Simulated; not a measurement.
**YLu2F: one candidate of a structure search**

Where does this trial cell of YLu2F go when cell and atoms are let free?

Method: DFT PBE, scalar-relativistic, plane waves, PAW.

### 1 The structure to begin with

The structure is tetragonal, space group P4/mmm (No. 123). Conventional cell: a = 3.892 Å, b = 3.892 Å, c = 5.502 Å, α = 90.00°, β = 90.00°, γ = 90.00°. Y (site symmetry 4/mmm) has 6 Lu at 2.75 Å in its first shell of neighbours. Lu (site symmetry 4/mmm) is surrounded by 2 F at 2.75 Å and 4 Y at 2.75 Å. Lu (site symmetry 4/mmm) has 2 Y at 2.75 Å and 4 F at 2.75 Å in its first shell of neighbours. Around F (site symmetry 4/mmm) lie 6 Lu at 2.75 Å.

As a file:

```cif
data_structure
_symmetry_space_group_name_H-M 'P 1'
_symmetry_Int_Tables_number 1
_cell_length_a 3.8918
_cell_length_b 3.8918
_cell_length_c 5.5018
_cell_angle_alpha 90.000
_cell_angle_beta 90.000
_cell_angle_gamma 90.000
_cell_volume 83.33
loop_
_atom_site_label
_atom_site_type_symbol
_atom_site_fract_x
_atom_site_fract_y
_atom_site_fract_z
_atom_site_occupancy
Y1 Y 0.50000 0.50000 0.50000 1
Lu1 Lu 0.00000 0.00000 0.50000 1
Lu2 Lu 0.50000 0.50000 0.00000 1
F1 F 0.00000 0.00000 0.00000 1
```

A structure generator made this guess: species swapped into a database cell of SrCaS2 (P4/mmm, No. 123), with F on the Sr sites, Y on the Ca sites and Lu on the S sites. Lengths come from tabulated atomic sizes and are only a guess.

### 2 Probe: one point on a coarse mesh

The input, input.yaml:

```yaml
crystal:
  lattice:
    - [3.89178177, 0.0, 0.0]
    - [0.0, 3.89178177, 0.0]
    - [0.0, 0.0, 5.50182321]
  atoms:
    - { symbol: "Y", position: [0.5, 0.5, 0.5] }
    - { symbol: Lu, position: [0.0, 0.0, 0.5] }
    - { symbol: Lu, position: [0.5, 0.5, 0.0] }
    - { symbol: F, position: [0.0, 0.0, 0.0] }
basis:
  ecutwfc: 420
kpoints:
  mp_grid: { grid: [4, 4, 4] }
hamiltonian:
  xc: pbe
scf:
  occupations: { method: gaussian, width: 0.1 }
  lower_state_search: "off"
output:
  forces: true
  stress: true
  eigenvalues: true
```

Launch:

```bash
dft run input.yaml --threads 1 --pin off --max-ram 2560MiB --backend cpu --events-out ev --progress --plain --runs-dir out
```

The program printed, cut to the lines that bear on the results:

```text
Warning: RAYON_NUM_THREADS=1 ignored (pool sized by the plan → 1); use --threads N
[...]
Pseudopotentials: kind: paw
Pseudopotential: Y, paw, valence charge 11, recommended cutoff 420 eV (normal), Y.paw
Pseudopotential: Lu, paw, valence charge 25, recommended cutoff 420 eV (normal), Lu.paw
Pseudopotential: F, paw, valence charge 7, recommended cutoff 420 eV (normal), F.paw
Functional definition: PBE
[...]
Crystal: 4 atoms, lattice volume = 83.330 Å³
Basis set: ecut = 420 eV, 1659 PW (Γ), exchange–correlation on 54×54×80 points (8 copies of the dense FFT grid, shifted against one another)
Bands: 41, of which v1, the nominal top of the filled ones, is band 34 counted from 1 (33 counted from 0)
Symmetry: 16 space group operations
[...]
SCF converged after 10 iterations
Free energy (F): -34119.362668 eV
[...]
E sigma→0 (E₀):  -34119.357855 eV
Entropy (-TS):   -0.009627 eV (-2.407 meV/atom)
Fermi energy:    14.186381 eV
[...]
--- Forces (eV/Å), atoms counted from 1 ---
  atom   1  Y      0.00000000     0.00000000     0.00000000
  atom   2  Lu     0.00000000     0.00000000     0.00000000
  atom   3  Lu     0.00000000     0.00000000     0.00000000
  atom   4  F      0.00000000     0.00000000     0.00000000
[...]
--- Stress (GPa, compression-positive) ---
       11.514990       0.000000       0.000000
        0.000000      11.514990       0.000000
        0.000000       0.000000      16.306905
  P = ⅓ Tr σ = 13.1123 GPa (131.123 kbar)
--- Band table (eV; the first three rows and the last of 18) ---
[...]
```

Run time: 6.4 s. Hardware: 1 thread of Arm Neoverse V1, shared host; peak memory 0.37 GiB.

Read-out: pressure 13.1 GPa, largest force 0.00 eV/Å, gap on this mesh none (metal). A guess like this is first relaxed loosely on the coarse mesh.

[end of part 1 of 3]
